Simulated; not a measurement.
# Sr2Tb: a trial structure relaxed, part 3 of 3

Aim: relax a trial structure of Sr2Tb and see where it ends.

DFT PBE, scalar-relativistic, plane waves, PAW; 4f electrons in the core of a trivalent norm-conserving potential. The steps go on from the part before.

**4. Final relaxation**

The end of the coarse run is made exact in the group found at a tolerance of 0.06 Å and reduced to its primitive cell.

The input, input.yaml:

```yaml
crystal:
  lattice:
    - [6.3368303493, 0.0, 0.0]
    - [-3.1684151747, 5.487856062, 0.0]
    - [0.0, 0.0, 3.6899376217]
  atoms:
    - { symbol: Sr, position: [0.3333333333, 0.6666666667, 0.5] }
    - { symbol: Sr, position: [0.6666666667, 0.3333333333, 0.5] }
    - { symbol: Tb, position: [0.0, 0.0, 0.0] }
basis:
  ecutwfc: 690
kpoints:
  mp_grid: { grid: [12, 12, 12] }
hamiltonian:
  xc: pbe
  pseudopotentials:
    kind: paw
    paw: { Tb: "pseudopotentials/pbe/nc/lanthanide_3plus/Tb.nc.paw" }
scf:
  occupations: { method: gaussian, width: 0.1 }
output:
  forces: true
  stress: true
  eigenvalues: true
relax:
  adjacent_minimum: "off"
  f_tol: 0.01
  max_steps: 80
  cell: { stress_tol: 0.05 }
```

Run with:

```bash
$ dft run input.yaml --threads 1 --pin off --max-ram 2560MiB --backend cpu --events-out ev --progress --plain --runs-dir out
```

Output:

```text
Warning: RAYON_NUM_THREADS=1 ignored (pool sized by the plan → 1); use --threads N
Tb: read from a norm-conserving record beside PAW files; such a site has no one-centre terms, and under a hybrid no exact exchange with its core (scaled_semilocal), whatever hamiltonian.pseudopotentials.frozen_core_exchange says
Engine: dft, x86_64-unknown-linux-gnu
Pseudopotentials: kind: paw
Pseudopotential: Sr, paw, valence charge 10, recommended cutoff 420 eV (normal), Sr.paw
Pseudopotential: Tb, nc, valence charge 11, recommended cutoff 680.284656 eV (normal), <dir>
Functional definition: PBE
  parameter kappa = 0.804
  parameter beta = 0.06672455060314922
  exchange = pbe_x(kappa = kappa, mu = beta*pi^2/3)
  correlation = pbe_c(beta = beta)
Crystal: 3 atoms, lattice volume = 128.320 Å³
Basis set: ecut = 690 eV, 5289 PW (Γ), exchange–correlation on 120×120×64 points (8 copies of the dense FFT grid, shifted against one another)
Bands: 20, of which v1, the nominal top of the filled ones, is band 16 counted from 1 (15 counted from 0)
Symmetry: 24 space group operations
Space group: P6/mmm (ITA 191), of the structure as read, at distance tolerance 5.0e-5 Å
k-points: 133 of 1728
Non-local potential: Sr, projectors of the file, l = 0: 3, l = 1: 2, l = 2: 2
Non-local potential: Tb, projectors of the file, l = 0: 2, l = 1: 2, l = 2: 2, l = 3: 1
PAW form: soft (Blöchl's): semilocal exchange-correlation on the pseudo side does not see the compensation charge
PAW one-centre angular grid: Sr, 110 points (default); XC on 64 Gauss nodes
Initial density: superposition of atomic densities (chi_scale 0.1, normalization cell)
Initial wavefunctions: pseudopotential atomic-orbital guess
Functional: x = pbe(κ = 0.804, μ = 0.2195149727645171), c = pbe(β = 0.06672455060314922)
SCF iter   1: F=—  HF=-8248.121389 eV  |F-HF|=—  |Δ(HF+E_count)|=         —  Δρ=8.74e-3  dr2=1.49e-1  ethr=3.10e-3  ⟨swp⟩=7.6  Hψ=15548  notcnv=0
preconditioner: auto → Kerker (q_TF=auto, 2.153 Å⁻¹)  [metal: Δε(μ)=0.005 eV  Ē_g=2.091 eV  σ=0.100 eV  W_gap=0.03  n_scr=26 (ndim 8)  ℏωp=8.7 eV  f_vac=0.000  D(μ)=4.86/eV (n_scr^D=44)]
SCF iter   2: F=—  HF=-8248.115368 eV  |F-HF|=—  |Δ(HF+E_count)|=   6.02e-3  Δρ=5.59e-3  dr2=5.73e-2  ethr=4.82e-4  ⟨swp⟩=1.5  Hψ=3919  notcnv=0
SCF iter   3: F=—  HF=-8248.118895 eV  |F-HF|=—  |Δ(HF+E_count)|=   3.53e-3  Δρ=1.19e-3  dr2=4.67e-3  ethr=1.85e-4  ⟨swp⟩=2.8  Hψ=5161  notcnv=0
SCF iter   4: F=—  HF=-8248.119058 eV  |F-HF|=—  |Δ(HF+E_count)|=   1.63e-4  Δρ=5.53e-4  dr2=1.20e-3  ethr=1.51e-5  ⟨swp⟩=2.1  Hψ=3215  notcnv=0
SCF iter   5: F=—  HF=-8248.118863 eV  |F-HF|=—  |Δ(HF+E_count)|=   1.94e-4  Δρ=1.83e-4  dr2=1.02e-4  ethr=3.87e-6  ⟨swp⟩=2.1  Hψ=3339  notcnv=0
SCF iter   6: F=—  HF=-8248.118847 eV  |F-HF|=—  |Δ(HF+E_count)|=   1.63e-5  Δρ=2.44e-5  dr2=1.39e-6  ethr=3.29e-7  ⟨swp⟩=2.1  Hψ=3860  notcnv=0
SCF iter   7: F=—  HF=-8248.118994 eV  |F-HF|=—  |Δ(HF+E_count)|=   1.47e-4  Δρ=1.34e-5  dr2=2.73e-7  ethr=4.50e-9  ⟨swp⟩=2.8  Hψ=5159  notcnv=0  defer=1
SCF iter   8: F=-8248.118994 eV  HF=-8248.118994 eV  |F-HF|=3.36e-9  |Δ(HF+E_count)|=   7.76e-8  Δρ=2.61e-6  dr2=1.10e-8  ethr=3.23e-10  ⟨swp⟩=8.2  Hψ=15171  notcnv=0
SCF 1 converged in 8 iterations: F = -8248.118994 eV  dr2 = 1.10e-8
relax step   1: F+E_penalty+E_count = -8248.11899376 eV  Δ(F+E_penalty+E_count) = +0.000e0 eV  max|allowed force component| = 5.551e-17 eV/Å  Δτ_max = 0.0000 Å  P = +0.148 GPa  Ω = 128.320 Å³  (8 SCF iters, dr2 threshold 1.00e-7 eV, accepted)
Crystal: 3 atoms, lattice volume = 128.864 Å³
Basis set: ecut = 690 eV, 5313 PW (Γ), exchange–correlation on 120×120×64 points (8 copies of the dense FFT grid, shifted against one another)
Initial density: handed on by an earlier stage of this run
Initial wavefunctions: those handed on with the density
iter 1 solved again at ethr=2.73e-8 eV; its pass at ethr=3.10e-3 eV (dr2=8.45e-6 eV) is discarded
SCF iter   1: F=—  HF=-8248.119367 eV  |F-HF|=—  |Δ(HF+E_count)|=         —  Δρ=6.17e-5  dr2=3.15e-6  ethr=2.73e-8  ⟨swp⟩=4.3  Hψ=20854  notcnv=0
preconditioner: auto → Kerker (q_TF=auto, 2.152 Å⁻¹)  [metal: Δε(μ)=0.006 eV  Ē_g=2.061 eV  σ=0.100 eV  W_gap=0.04  n_scr=26 (ndim 8)  ℏωp=8.7 eV  f_vac=0.000  D(μ)=4.86/eV (n_scr^D=44)]
SCF iter   2: F=—  HF=-8248.119367 eV  |F-HF|=—  |Δ(HF+E_count)|=   3.33e-8  Δρ=3.44e-5  dr2=1.03e-6  ethr=1.02e-8  ⟨swp⟩=1.3  Hψ=2905  notcnv=0
SCF iter   3: F=-8248.119367 eV  HF=-8248.119367 eV  |F-HF|=1.35e-8  |Δ(HF+E_count)|=   2.89e-7  Δρ=5.05e-6  dr2=3.79e-8  ethr=2.21e-10  ⟨swp⟩=5.2  Hψ=14481  notcnv=0
SCF 2 converged in 3 iterations: F = -8248.119367 eV  dr2 = 3.79e-8
relax step   2: F+E_penalty+E_count = -8248.11936742 eV  Δ(F+E_penalty+E_count) = -3.737e-4 eV  max|allowed force component| = 8.635e-17 eV/Å  Δτ_max = 0.0000 Å  P = +0.069 GPa  Ω = 128.864 Å³  energy of the carried Pulay correction = -6.351e-6 eV  (3 SCF iters, dr2 threshold 6.86e-8 eV, accepted)
Crystal: 3 atoms, lattice volume = 129.343 Å³
iter 1 solved again at ethr=1.92e-8 eV; its pass at ethr=3.10e-3 eV (dr2=5.94e-6 eV) is discarded
SCF iter   1: F=—  HF=-8248.119467 eV  |F-HF|=—  |Δ(HF+E_count)|=         —  Δρ=5.61e-5  dr2=2.71e-6  ethr=1.92e-8  ⟨swp⟩=3.9  Hψ=20861  notcnv=0
preconditioner: auto → Kerker (q_TF=auto, 2.150 Å⁻¹)  [metal: Δε(μ)=0.008 eV  Ē_g=2.058 eV  σ=0.100 eV  W_gap=0.05  n_scr=26 (ndim 8)  ℏωp=8.6 eV  f_vac=0.000  D(μ)=4.90/eV (n_scr^D=44)]
SCF iter   2: F=—  HF=-8248.119467 eV  |F-HF|=—  |Δ(HF+E_count)|=   1.34e-8  Δρ=3.20e-5  dr2=9.53e-7  ethr=8.73e-9  ⟨swp⟩=1.1  Hψ=2766  notcnv=0
SCF iter   3: F=—  HF=-8248.119468 eV  |F-HF|=—  |Δ(HF+E_count)|=   3.59e-7  Δρ=4.95e-6  dr2=3.96e-8  ethr=3.07e-9  ⟨swp⟩=2.5  Hψ=4244  notcnv=0
SCF iter   4: F=-8248.119468 eV  HF=-8248.119468 eV  |F-HF|=2.00e-11  |Δ(HF+E_count)|=   1.57e-8  Δρ=8.27e-7  dr2=1.05e-9  ethr=4.59e-11  ⟨swp⟩=6.5  Hψ=11990  notcnv=0
SCF 3 converged in 4 iterations: F = -8248.119468 eV  dr2 = 1.05e-9
relax step   3: F+E_penalty+E_count = -8248.11946769 eV  Δ(F+E_penalty+E_count) = -1.003e-4 eV  max|allowed force component| = 8.635e-17 eV/Å  Δτ_max = 0.0000 Å  P = +0.001 GPa  Ω = 129.343 Å³  energy of the carried Pulay correction = -1.191e-5 eV  (4 SCF iters, dr2 threshold 1.42e-8 eV, accepted)
Initial wavefunctions: pseudopotential atomic-orbital guess (no wavefunctions were taken with the density)
iter 1 solved again at ethr=1.06e-6 eV; its pass at ethr=3.10e-3 eV (dr2=3.29e-4 eV) is discarded
SCF iter   1: F=—  HF=-8248.119331 eV  |F-HF|=—  |Δ(HF+E_count)|=         —  Δρ=4.22e-6  dr2=8.39e-9  ethr=1.06e-6  ⟨swp⟩=4.3  Hψ=24913  notcnv=0
eigensolver tolerance schedule: the retry pair's looser diagonalisation over-reported the residual by 39180.33 of it (diagonalisation noise at an unbounded share of the residual, at the tolerance the schedule requests for it); recorded, not acted on — ethr = c·dr2/N_el stays at c = 1.0e-1
SCF iter   2: F=—  HF=-8248.119481 eV  |F-HF|=—  |Δ(HF+E_count)|=   1.50e-4  Δρ=2.44e-6  dr2=3.22e-9  ethr=2.71e-11  ⟨swp⟩=4.9  Hψ=9709  notcnv=0
SCF iter   3: F=—  HF=-8248.119481 eV  |F-HF|=—  |Δ(HF+E_count)|=  1.22e-10  Δρ=1.80e-6  dr2=1.69e-9  ethr=1.04e-11  ⟨swp⟩=1.0  Hψ=2660  notcnv=0
SCF iter   4: F=—  HF=-8248.119481 eV  |F-HF|=—  |Δ(HF+E_count)|=  4.42e-10  Δρ=7.17e-7  dr2=3.95e-10  ethr=5.44e-12  ⟨swp⟩=2.0  Hψ=4736  notcnv=0
SCF iter   5: F=—  HF=-8248.119481 eV  |F-HF|=—  |Δ(HF+E_count)|=  2.73e-11  Δρ=5.05e-7  dr2=1.65e-10  ethr=1.28e-12  ⟨swp⟩=1.0  Hψ=2665  notcnv=0
SCF iter   6: F=—  HF=-8248.119481 eV  |F-HF|=—  |Δ(HF+E_count)|=  2.36e-11  Δρ=2.74e-7  dr2=4.73e-11  ethr=1.00e-12  ⟨swp⟩=1.0  Hψ=2665  notcnv=0
SCF iter   7: F=-8248.119481 eV  HF=-8248.119481 eV  |F-HF|=3.64e-12  |Δ(HF+E_count)|=  1.09e-11  Δρ=1.15e-7  dr2=8.08e-12  ethr=1.00e-12  ⟨swp⟩=7.8  Hψ=14617  notcnv=0
SCF 4 converged in 7 iterations: F = -8248.119481 eV  dr2 = 8.08e-12
relax step   4: F+E_penalty+E_count = -8248.11948119 eV  Δ(F+E_penalty+E_count) = -1.349e-5 eV  max|allowed force component| = 9.252e-17 eV/Å  Δτ_max = 0.0000 Å  P = +0.001 GPa  Ω = 129.343 Å³  stress off target by 1.46e-3 GPa  SCF on the basis re-selected at this cell (its energy is not comparable with the rows above)  (7 SCF iters)
basis re-selected at this cell: Δ(F+E_penalty+E_count) = -1.349e-5 eV, ΔP = +0.000 GPa vs the last step (what re-selecting the basis moved, of the pressure what is left beyond the Pulay correction that the steps carried, after the strain that the cell walked since its last selection, with what the two solves' SCF thresholds leave and, on support functions, any second-order correction that the steps lacked; it is no measure of the basis error at this ecutwfc). This SCF's stress stands 1.46e-3 GPa from its target on what of the cell is left free (relax.cell.stress_tol is 5.00e-2 GPa) and its largest allowed force component is 9.25e-17 eV/Å (relax.f_tol is 1.00e-2 eV/Å): within both
SCF converged after 7 iterations
Free energy (F): -8248.119481 eV
Harris-Foulkes:  -8248.119481 eV  (|F-HF|=3.64e-12)
Internal energy: -8248.094961 eV  (E = F + TS)
E sigma→0 (E₀):  -8248.107221 eV
Entropy (-TS):   -0.024520 eV (-8.173 meV/atom)
Fermi energy:    6.990111 eV
--- Per-component energies (eV) ---
  E_band       = -386.039736
  E_kinetic    = 764.078864
  E_local      = -2059.741009  (includes V_loc(G=0)·N_el)
  E_nonlocal   = 436.798689
  E_hartree    = 534.845705
  E_xc         = -635.596153
  E_vxc        = -515.615419  (∫ρ·V_xc dr)
  E_paw        = -5389.410319  (= ΣΔE_a)
  E_vpaw       = -81.252252  (= ΣTr[D̂ρ^β])
  E_aug_tail   = -0.000000  (compensation charges beyond the density's cutoff)
  E_ewald      = -1899.070738
  E_smearing   = -0.024520  (= −TS)
  E_closure    = -0.000000  (closes the sum)
  Σ components = -8248.119481   (vs F -8248.119481, Δ=0.00e0)
--- Forces (eV/Å), atoms counted from 1 ---
  atom   1  Sr     0.00000000     0.00000000     0.00000000
  atom   2  Sr    -0.00000000    -0.00000000    -0.00000000
  atom   3  Tb    -0.00000000    -0.00000000     0.00000000
  max |Σ_I F_I| component: 3.70e-17 eV/Å
--- Stress (GPa, compression-positive) ---
        0.001242       0.000000       0.000000
        0.000000       0.001242      -0.000000
        0.000000      -0.000000       0.001459
  P = ⅓ Tr σ = 0.0013 GPa (0.013 kbar)
--- Band table (eV; the first three rows and the last of 133) ---
  k-point 0: bands = ["-39.7387", "-29.0548", "-29.0050", "-16.3990", "-16.3990", "-16.2485", "-11.2140", "-11.2140", "-10.9202", "-10.9202", "-10.8952", "-10.8350", "2.8813", "6.2487", "7.0496", "7.0496", "7.2360", "7.2360", "7.8568", "8.8100"]
  k-point 1: bands = ["-39.7379", "-29.0527", "-29.0030", "-16.3972", "-16.3972", "-16.2659", "-11.2103", "-11.2103", "-10.9247", "-10.9176", "-10.9176", "-10.8619", "2.9901", "6.3876", "7.0272", "7.0272", "7.1951", "7.1951", "8.0376", "8.9178"]
  k-point 2: bands = ["-39.7357", "-29.0471", "-28.9977", "-16.3921", "-16.3921", "-16.3131", "-11.2002", "-11.2002", "-11.0044", "-10.9347", "-10.9105", "-10.9105", "3.3054", "6.7579", "6.9587", "6.9587", "7.0794", "7.0794", "8.5663", "9.2089"]
  k-point 132: bands = ["-39.7265", "-28.9999", "-28.9999", "-16.5021", "-16.3720", "-16.3720", "-11.2674", "-11.2674", "-11.1934", "-11.0216", "-11.0216", "-10.8422", "5.7768", "6.3962", "6.3962", "7.0950", "7.0950", "7.3925", "8.3812", "8.3812"]
--- Relaxed structure (3 steps of the walk, 3 accepted, 1 SCFs on fresh bases) ---
  F+E_penalty+E_count = -8248.11948119 eV   max|allowed force component| = 9.252e-17 eV/Å   (the final SCF, on the basis selected at the relaxed cell)
  cell:  # Å, volume = 129.3429 Å³
    - [6.355703316607893, 2.8953174322467875e-11, -1.4517746565701231e-33]
    - [-3.1778516583290206, 5.504200531084969, 1.9831610614566723e-33]
    - [-8.453686824846542e-34, 8.453686824846542e-34, 3.697299231440637]
  atoms:
    - { symbol: Sr, position: [0.3333333333333333, 0.6666666666666667, 0.5] }
    - { symbol: Sr, position: [0.6666666666666665, 0.3333333333333333, 0.5] }
    - { symbol: Tb, position: [-1.6744817852521399e-35, 2.72956414197329e-35, 4.118046071574423e-84] }
```

Run time: 2.4 min. Hardware: 1 thread of Intel Xeon at 2.70GHz, shared host; peak memory 0.86 GiB.

The steps of the relaxation:

```csv
step,E - E(step 1) (eV/cell),largest force component (eV/Å),pressure (GPa),volume (Å³)
1,0.0000,0.0000,0.15,128.32
2,-0.0004,0.0000,0.07,128.86
3,-0.0005,0.0000,0.00,129.34
4,-0.0005,0.0000,0.00,129.34
```

Step 1 is the start. Step 4 repeats the geometry before it on a plane-wave basis chosen anew for that cell, so its energy need not be comparable with the rows above.

|  | before | after | change |
| --- | --- | --- | --- |
| a (Å) | 6.337 | 6.356 | +0.3 % |
| b (Å) | 6.337 | 6.356 | +0.3 % |
| c (Å) | 3.690 | 3.697 | +0.2 % |
| volume (Å³/atom) | 42.77 | 43.11 | +0.8 % |
| shortest distance (Å) | 3.659 | 3.669 | +0.3 % |
| space group (0.01 Å) | P6/mmm | P6/mmm | same |

The run keeps the 24 symmetry operations of the start, so it could not have lowered the symmetry.

**5. Variant: mp_grid.shift [0.5, 0.5, 0.5]**

The input, input.yaml:

```yaml
crystal:
  lattice:
    - [6.3557033166, 0.0, 0.0]
    - [-3.1778516583, 5.5042005311, 0.0]
    - [0.0, 0.0, 3.6972992314]
  atoms:
    - { symbol: Sr, position: [0.3333333333, 0.6666666667, 0.5] }
    - { symbol: Sr, position: [0.6666666667, 0.3333333333, 0.5] }
    - { symbol: Tb, position: [0.0, 0.0, 0.0] }
basis:
  ecutwfc: 690
kpoints:
  mp_grid: { grid: [12, 12, 12], shift: [0.5, 0.5, 0.5] }
hamiltonian:
  xc: pbe
  pseudopotentials:
    kind: paw
    paw: { Tb: "pseudopotentials/pbe/nc/lanthanide_3plus/Tb.nc.paw" }
scf:
  occupations: { method: gaussian, width: 0.1 }
output:
  forces: true
  eigenvalues: true
  stress: true
```

Run with:

```bash
$ dft run input.yaml --threads 1 --pin off --max-ram 2560MiB --backend cpu --events-out ev --progress --plain --runs-dir out
```

Output, shortened:

```text
Warning: crystal.symmetry: narrowed to the stabiliser of the k-point mesh — unitary ops 24 → 8; excluded 16 operations that carry a point of the 12×12×12 mesh (shift [0.5, 0.5, 0.5]) off the mesh (the run samples exactly the mesh kpoints.mp_grid names, as under crystal.symmetry.detect: [...]
Warning: RAYON_NUM_THREADS=1 ignored (pool sized by the plan → 1); use --threads N
Tb: read from a norm-conserving record beside PAW files; such a site has no one-centre terms, and under a hybrid no exact exchange with its core (scaled_semilocal), whatever hamiltonian.pseudopotentials.frozen_core_exchange says
[...]
  atom   1  Sr     0.00001976    -0.00001141     0.00000000
  atom   2  Sr    -0.00001976     0.00001141     0.00000000
  atom   3  Tb     0.00000000     0.00000000     0.00000000
[...]
--- Stress (GPa, compression-positive) ---
        0.007192       0.000825       0.000000
        0.000825       0.008145       0.000000
        0.000000       0.000000      -0.048817
  P = ⅓ Tr σ = -0.0112 GPa (-0.112 kbar)
--- Band table (eV; the first three rows and the last of 252) ---
  k-point 0: bands = ["-39.7377", "-29.0537", "-29.0050", "-16.3980", "-16.3979", "-16.2519", "-11.2145", "-11.2103", "-10.9229", "-10.9183", "-10.9018", "-10.8423", "2.9444", "6.2342", "6.9093", "7.0599", "7.2209", "7.2376", "8.0236", "8.8257"]
[...]
```

Run time: 61 s. Hardware: 1 thread of Intel Xeon at 2.70GHz, shared host; peak memory 1.2 GiB.

| run | ending | energy change | pressure (GPa) | gap (eV) | force (eV/Å) | cycles | time |
| --- | --- | --- | --- | --- | --- | --- | --- |
| step 4 | converged | 0 | 0.0 | 0.00 | 0.00 | - | 2.4 min |
| variant | converged | -0.2 meV/atom | 0.0 | 0.00 | 0.00 | 8 | 61 s |

Changing the k-point mesh hardly moves the energy: -0.2 meV/atom.

**6. What came out**

What follows sums up all 3 parts. Changes of volume or cell count from the first structure of part 1.

| quantity | value |
| --- | --- |
| symmetry at the end (tolerance 0.05 Å) | space group P6/mmm (No. 191) |
| conventional cell | a = 6.356 Å, b = 6.356 Å, c = 3.697 Å, α = 90.00°, β = 90.00°, γ = 120.00° |
| volume | 43.11 Å³/atom |
| energy over the elements | +0.26 eV/atom |
| gap on the mesh | none (metal) |

In words: The space group P6/mmm (No. 191) is kept, and the volume per atom grows by 51.5 % from the first guess. With a positive formation energy it can't be a ground state. No finished test with a distortion of lower symmetry is shown, so the end may be a saddle point. The runs treat Tb without spin-orbit coupling. The lanthanide's 4f electrons sit in the core of its potential, so it is trivalent by construction and shows no f bands or moments.

